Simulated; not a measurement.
# Mo: rigid cleavage

Aim: for Mo, open the crystal across a (0 1 1) plane.

The COD entry's cell or inner coordinates are ideal or old and differ from later refinements, so a difference from it is no clean test against experiment.

Method: DFT LDA, scalar-relativistic, plane waves, PAW.

1 further run of the same task is left out (it didn't finish).

## (1) The starting structure

The structure is cubic, space group Im-3m (No. 229). Conventional cell: a = 3.142 Å, b = 3.142 Å, c = 3.142 Å, α = 90.00°, β = 90.00°, γ = 90.00°. Mo (site symmetry m-3m) has 8 Mo at 2.72 Å in its first shell of neighbours.

Structure file:

```
CELL_PARAMETERS angstrom
-1.57100 1.57100 -1.57100
-1.57100 -1.57100 1.57100
0.00000 6.28400 6.28400
ATOMIC_POSITIONS crystal
Mo 0.00000 0.00000 0.00000
Mo 0.50000 0.50000 0.25000
Mo 0.00000 0.00000 0.50000
Mo 0.50000 0.50000 0.75000
```

No relaxation comes first: the listed cell is the starting point.

## (2) The reference: the undisturbed cell on the scan's mesh

input.yaml reads:

```yaml
crystal:
  lattice:
    - [-1.571, 1.571, -1.571]
    - [-1.571, -1.571, 1.571]
    - [0.0, 6.284, 6.284]
  atoms:
    - { symbol: Mo, position: [0.0, 0.0, 0.0] }
    - { symbol: Mo, position: [0.5, 0.5, 0.25] }
    - { symbol: Mo, position: [0.0, 0.0, 0.5] }
    - { symbol: Mo, position: [0.5, 0.5, 0.75] }
basis:
  ecutwfc: 420
kpoints:
  mp_grid: { grid: [18, 18, 6] }
hamiltonian:
  xc: lda
scf:
  occupations: { method: gaussian, width: 0.15 }
output:
  forces: true
  stress: true
  eigenvalues: true
  write_density: true
  write_potential: true
  elf: true
  volumetric_format: npy
```

On the command line:

```
$ dft run input.yaml --threads 2 --pin off --max-ram 5120MiB --backend cpu --events-out ev --progress --plain --runs-dir out
```

The log of the run:

```text
Warning: RAYON_NUM_THREADS=2 ignored (pool sized by the plan → 2); use --threads N
Engine: dft, aarch64-unknown-linux-gnu
Pseudopotentials: kind: paw
Pseudopotential: Mo, paw, valence charge 14, recommended cutoff 420 eV (normal), Mo.paw
Functional definition: SPW92
  exchange = slater_x
  correlation = pw_c
Crystal: 4 atoms, lattice volume = 62.037 Å³
Basis set: ecut = 420 eV, 1243 PW (Γ)
Bands: 34, of which v1, the nominal top of the filled ones, is band 28 counted from 1 (27 counted from 0)
Symmetry: 32 space group operations
Space group: Im-3m (ITA 229), of the structure as read, at distance tolerance 4.0e-5 Å
k-points: 364 of 1944
Non-local potential: Mo, projectors of the file, l = 0: 3, l = 1: 2, l = 2: 2, l = 3: 1
PAW form: soft (Blöchl's): semilocal exchange-correlation on the pseudo side does not see the compensation charge
PAW frozen core: Mo, regenerated for the run's functional, and the local potential with it (the file was generated under x = pbe(κ = 0.804, μ = 0.2195149727645171), c = pbe(β = 0.06672455060314922))
PAW one-centre angular grid: Mo, 590 points (default); XC on 64 Gauss nodes
Initial density: superposition of atomic densities (neutral atoms: chi_scale 0, normalization atom), corrected by the library's trained network
Initial wavefunctions: pseudopotential atomic-orbital guess
Functional: x = slater, c = lda
SCF iter   1: F=—  HF=-19371.404412 eV  |F-HF|=—  |Δ(HF+E_count)|=         —  Δρ=7.26e-3  dr2=7.61e-3  ethr=1.77e-3  ⟨swp⟩=5.6  Hψ=102916  notcnv=0
automatic band count: the SCF goes on with 40 bands, as 34 were too few: the levels above may hold too much charge
preconditioner: auto → Kerker (q_TF=auto, 2.682 Å⁻¹)  [metal: Δε(μ)=0.002 eV  Ē_g=5.972 eV  σ=0.150 eV  W_gap=0.01  n_scr=18 (ndim 8)  ℏωp=23.1 eV  f_vac=0.000  D(μ)=2.38/eV (n_scr^D=18)]
SCF iter   2: F=—  HF=-19371.403539 eV  |F-HF|=—  |Δ(HF+E_count)|=   8.73e-4  Δρ=4.01e-3  dr2=2.36e-3  ethr=1.36e-5  ⟨swp⟩=1.3  Hψ=18061  notcnv=0
SCF iter   3: F=—  HF=-19371.402996 eV  |F-HF|=—  |Δ(HF+E_count)|=   5.44e-4  Δρ=1.71e-4  dr2=8.77e-6  ethr=4.22e-6  ⟨swp⟩=2.4  Hψ=21878  notcnv=0
SCF iter   4: F=—  HF=-19371.402989 eV  |F-HF|=—  |Δ(HF+E_count)|=   6.73e-6  Δρ=5.34e-5  dr2=9.31e-7  ethr=1.57e-8  ⟨swp⟩=1.5  Hψ=16680  notcnv=0
iter 5 did not close the SCF: its close was put off for the readings that it lacked (scf_convergence_deferred on its scf_iter line)
SCF iter   5: F=-19371.402989 eV  HF=-19371.402989 eV  |F-HF|=8.62e-10  |Δ(HF+E_count)|=   3.67e-8  Δρ=7.00e-6  dr2=1.50e-8  ethr=1.66e-9  ⟨swp⟩=1.6  Hψ=15163  notcnv=0
SCF iter   6: F=-19371.402989 eV  HF=-19371.402989 eV  |F-HF|=1.09e-11  |Δ(HF+E_count)|=  1.46e-10  Δρ=9.06e-7  dr2=1.87e-10  ethr=2.68e-11  ⟨swp⟩=7.2  Hψ=74816  notcnv=0
SCF 1 converged in 6 iterations: F = -19371.402989 eV  dr2 = 1.87e-10
SCF converged after 6 iterations
Free energy (F): -19371.402989 eV
Harris-Foulkes:  -19371.402989 eV  (|F-HF|=1.09e-11)
Internal energy: -19371.376125 eV  (E = F + TS)
E sigma→0 (E₀):  -19371.389557 eV
Entropy (-TS):   -0.026864 eV (-6.716 meV/atom)
Fermi energy:    21.029624 eV
--- Per-component energies (eV) ---
  E_band       = -222.138776
  E_kinetic    = 1765.938888
  E_local      = -3134.518659  (includes V_loc(G=0)·N_el)
  E_nonlocal   = 590.599410
  E_hartree    = 1030.379742
  E_xc         = -730.253403
  E_vxc        = -915.377438  (∫ρ·V_xc dr)
  E_paw        = -12357.463374  (= ΣΔE_a)
  E_vpaw       = -589.540516  (= ΣTr[D̂ρ^β])
  E_aug_tail   = 0.000110  (compensation charges beyond the density's cutoff)
  E_ewald      = -6537.950103
  E_core_change = 1.891265  (= ΣΔE_core)
  E_smearing   = -0.026864  (= −TS)
  E_closure    = 0.000000  (closes the sum)
  Σ components = -19371.402989   (vs F -19371.402989, Δ=0.00e0)
--- Forces (eV/Å), atoms counted from 1 ---
  atom   1  Mo     0.00000000     0.00000000     0.00000000
  atom   2  Mo    -0.00000000     0.00000000    -0.00000000
  atom   3  Mo     0.00000000    -0.00000000     0.00000000
  atom   4  Mo    -0.00000000     0.00000000     0.00000000
  max |Σ_I F_I| component: 7.09e-29 eV/Å
--- Stress (GPa, compression-positive) ---
       -8.084678       0.000000       0.000000
        0.000000      -8.038404      -0.254519
       -0.000000      -0.254519      -8.038404
  P = ⅓ Tr σ = -8.0538 GPa (-80.538 kbar)
--- Band table (eV; the first three rows and the last of 364) ---
  k-point 0: bands = ["-40.1337", "-39.9976", "-39.9976", "-39.8581", "-14.8715", "-14.1734", "-14.1734", "-13.8852", "-13.6598", "-13.6598", "-13.4375", "-13.4310", "-13.4310", "-13.4253", "-13.4249", "-13.4240", "13.7394", "15.6323", "15.7179", "15.7179", "17.5675", "18.4811", "18.4811", "19.4372", "19.4372", "19.6239", "19.6247", "19.6248", "22.0798", "22.0798", "22.1262", "22.1262", "22.6498", "22.6505", "22.6895", "22.6965", "22.8152", "22.8152", "23.3184", "25.8398"]
  k-point 1: bands = ["-40.1291", "-40.0331", "-39.9618", "-39.8629", "-14.8484", "-14.3585", "-13.9849", "-13.8776", "-13.7190", "-13.6000", "-13.4506", "-13.4372", "-13.4334", "-13.4326", "-13.4294", "-13.4252", "13.8178", "15.3276", "15.6625", "15.9258", "17.5959", "18.2273", "18.7496", "19.3745", "19.5795", "19.6184", "19.6981", "19.7508", "21.3725", "22.0485", "22.2775", "22.3378", "22.5819", "22.6516", "22.7451", "22.8178", "22.8605", "22.9069", "23.2935", "25.6606"]
  k-point 2: bands = ["-40.1157", "-40.0661", "-39.9283", "-39.8770", "-14.7805", "-14.5281", "-13.8555", "-13.8059", "-13.7736", "-13.5437", "-13.5279", "-13.4572", "-13.4366", "-13.4342", "-13.4279", "-13.4257", "14.0468", "14.8556", "15.7456", "15.9446", "17.6803", "18.0026", "19.0151", "19.4457", "19.4520", "19.5933", "19.9166", "20.3212", "20.7647", "21.7547", "22.0765", "22.4099", "22.4632", "22.6565", "22.6976", "22.7789", "23.0142", "23.2244", "23.6769", "25.1700"]
  k-point 363: bands = ["-39.8302", "-39.8302", "-39.6937", "-39.6937", "-14.8084", "-14.8084", "-14.4890", "-14.4890", "-14.3455", "-14.3455", "-14.2827", "-14.2827", "-13.9669", "-13.9669", "-13.5881", "-13.5881", "15.9012", "15.9012", "16.0541", "16.0541", "16.1225", "16.1225", "18.2645", "18.2645", "20.0437", "20.0437", "21.7323", "21.7323", "23.0463", "23.0463", "23.3801", "23.3801", "25.1666", "25.1666", "25.7176", "25.7176", "26.0966", "26.0966", "29.8405", "29.8405"]
```

Wall time 27 s (2 threads of Arm Neoverse V1, shared host); peak memory 0.78 GiB.

Density in a lattice plane of the grid's cell (edges 2.72 and 8.89 Å, at 0.000 of the third edge), which holds Mo.

Ten even steps from ' ' (0.25 e/Å³) to '@' (6.46 e/Å³):
```
%%**::      ::**
....          ..
                
                
                
                
                
..              
%%**::      ::**
@@@@==      ==@@
%%**::      ::**
..              
                
                
                
                
                
....          ..
%%**::      ::**
@@@@==      ==@@
```
Columns run along the first of these edges and rows up along the second, over one cell in 8 and 20 even steps from the bottom left corner. Atoms in the plane (fractional): Mo at (0.00, 0.00), Mo at (1.00, 0.50).

ELF in the same plane.

Values, 12 rows by 6 columns:
```
0.61 0.41 0.23 0.40 0.23 0.41
0.39 0.38 0.39 0.40 0.39 0.38
0.35 0.29 0.28 0.30 0.28 0.29
0.40 0.40 0.40 0.40 0.40 0.40
0.62 0.42 0.23 0.40 0.23 0.42
0.30 0.72 0.43 0.30 0.43 0.72
0.62 0.42 0.23 0.40 0.23 0.42
0.40 0.40 0.40 0.40 0.40 0.40
0.35 0.29 0.28 0.30 0.28 0.29
0.39 0.38 0.39 0.40 0.39 0.38
0.61 0.41 0.23 0.40 0.23 0.41
0.24 0.72 0.44 0.30 0.44 0.72
```
Columns run along the first of these edges and rows up along the second, over one cell in 6 and 12 even steps from the bottom left corner. Atoms in the plane (fractional): Mo at (0.00, 0.00), Mo at (1.00, 0.50).

Both are smooth fields of the valence electrons: close to the nuclei they are not physical.

Maxima of ELF outside the ion cores: 0.47 between the atoms, 1.7 Å from Mo.

The cell is repeated 4 times, 4 atoms in all. Reference values: F = -19371.4030 eV; pressure -8.05 GPa; largest force 0.000 eV/Å; gap on the mesh none (metal).

## (3) Next: rigid cleavage

The cut lies on the cell's a–b face, a (0 1 1) plane of area 6.98 Å², between layers 2.22 Å apart (Mo below, Mo above); the cell is 8.9 Å thick. Vector c is lengthened by d along the normal with the atoms' Cartesian places fixed: one unrelaxed cut per cell.

## (4) Point d = 1.00 Å

input.yaml reads:

```yaml
crystal:
  lattice:
    - [-1.571, 1.571, -1.571]
    - [-1.571, -1.571, 1.571]
    - [0.0, 6.9911067812, 6.9911067812]
  atoms:
    - { symbol: Mo, position: [0.0, 0.0, 0.7864992157] }
    - { symbol: Mo, position: [0.5, 0.5, 0.1123570308] }
    - { symbol: Mo, position: [0.0, 0.0, 0.3370710924] }
    - { symbol: Mo, position: [0.5, 0.5, 0.561785154] }
basis:
  ecutwfc: 420
kpoints:
  mp_grid: { grid: [18, 18, 6] }
hamiltonian:
  xc: lda
scf:
  occupations: { method: gaussian, width: 0.15 }
output:
  forces: true
  stress: true
  eigenvalues: true
```

On the command line:

```
$ dft run input.yaml --threads 2 --pin off --max-ram 5120MiB --backend cpu --events-out ev --progress --plain --runs-dir out
```

The log of the run, shortened:

```text
Warning: RAYON_NUM_THREADS=2 ignored (pool sized by the plan → 2); use --threads N
[...]
Pseudopotentials: kind: paw
Pseudopotential: Mo, paw, valence charge 14, recommended cutoff 420 eV (normal), Mo.paw
Functional definition: SPW92
[...]
Crystal: 4 atoms, lattice volume = 69.017 Å³
Basis set: ecut = 420 eV, 1359 PW (Γ)
Bands: 34, of which v1, the nominal top of the filled ones, is band 28 counted from 1 (27 counted from 0)
Symmetry: 8 space group operations
[...]
--- Forces (eV/Å), atoms counted from 1 ---
  atom   1  Mo     0.00000000     0.56266912     0.56266912
  atom   2  Mo     0.00000000    -0.56266912    -0.56266912
  atom   3  Mo     0.00000000    -0.22287223    -0.22287223
  atom   4  Mo     0.00000000     0.22287223     0.22287223
[...]
--- Stress (GPa, compression-positive) ---
      -15.366468      -0.000000       0.000000
        0.000000     -18.626243      -2.717898
       -0.000000      -2.717898     -18.626243
  P = ⅓ Tr σ = -17.5397 GPa (-175.397 kbar)
--- Band table (eV; the first three rows and the last of 364) ---
[...]
```

Wall time 26 s (2 threads of Arm Neoverse V1, shared host); peak memory 0.84 GiB.

## (5) A further run, with the input changed

Edit input.yaml of step 4 so:

```diff
@@ -17,6 +17,6 @@
 scf:
-  occupations: { method: gaussian, width: 0.15 }
+  max_iter: 75
 output:
   forces: true
+  eigenvalues: true
   stress: true
-  eigenvalues: true
```

On the command line:

```
$ dft run input.yaml --threads 2 --pin off --max-ram 5120MiB --backend cpu --events-out ev --progress --plain --runs-dir out
```

The log of the run:

```text
Error: YAML parse error: `scf.occupations.method` is required: fixed only where the cell keeps a band gap throughout the run, explicit beside scf.occupations.values (under evaluate: without them), else a smearing such as fermi_dirac (scf.occupations.width is optional; its entry in the input reference gives the default)
```

It took 0.02 s on 2 threads of Arm Neoverse V1, shared host; peak memory 0.022 GiB.

## (6) Why it ended so

The program refused the input before any cycle. Its message: «`scf.occupations.method` is required: fixed only where the cell keeps a band gap throughout the run, explicit beside scf.occupations.values (under evaluate: without them) ...»

In the input, scf.occupations.method is missing; scf.occupations.width is missing. A block that this kind of run needs isn't there.

Fix: set scf.occupations.method to gaussian and scf.occupations.width to 0.15.

## (7) At d = 3.00 Å

input.yaml reads:

```yaml
crystal:
  lattice:
    - [-1.571, 1.571, -1.571]
    - [-1.571, -1.571, 1.571]
    - [0.0, 8.4053203436, 8.4053203436]
  atoms:
    - { symbol: Mo, position: [0.0, 0.0, 0.6541689995] }
    - { symbol: Mo, position: [0.5, 0.5, 0.0934527142] }
    - { symbol: Mo, position: [0.0, 0.0, 0.2803581427] }
    - { symbol: Mo, position: [0.5, 0.5, 0.4672635711] }
basis:
  ecutwfc: 420
kpoints:
  mp_grid: { grid: [18, 18, 6] }
hamiltonian:
  xc: lda
scf:
  occupations: { method: gaussian, width: 0.15 }
output:
  forces: true
  stress: true
  eigenvalues: true
```

On the command line:

```
$ dft run input.yaml --threads 2 --pin off --max-ram 5120MiB --backend cpu --events-out ev --progress --plain --runs-dir out
```

The log of the run, shortened:

```text
Warning: RAYON_NUM_THREADS=2 ignored (pool sized by the plan → 2); use --threads N
[...]
Pseudopotentials: kind: paw
Pseudopotential: Mo, paw, valence charge 14, recommended cutoff 420 eV (normal), Mo.paw
Functional definition: SPW92
[...]
Crystal: 4 atoms, lattice volume = 82.979 Å³
Basis set: ecut = 420 eV, 1653 PW (Γ)
Bands: 34, of which v1, the nominal top of the filled ones, is band 28 counted from 1 (27 counted from 0)
Symmetry: 8 space group operations
[...]
--- Forces (eV/Å), atoms counted from 1 ---
  atom   1  Mo    -0.00000000    -0.58983916    -0.58983916
  atom   2  Mo     0.00000000     0.58983916     0.58983916
  atom   3  Mo    -0.00000000    -0.41749826    -0.41749826
  atom   4  Mo     0.00000000     0.41749826     0.41749826
[...]
--- Stress (GPa, compression-positive) ---
      -14.647294       0.000000      -0.000000
        0.000000     -13.054570       1.565685
       -0.000000       1.565685     -13.054570
  P = ⅓ Tr σ = -13.5855 GPa (-135.855 kbar)
--- Band table (eV; the first three rows and the last of 364) ---
[...]
```

Wall time 33 s (2 threads of Arm Neoverse V1, shared host); peak memory 0.95 GiB.

[end of part 1 of 3]
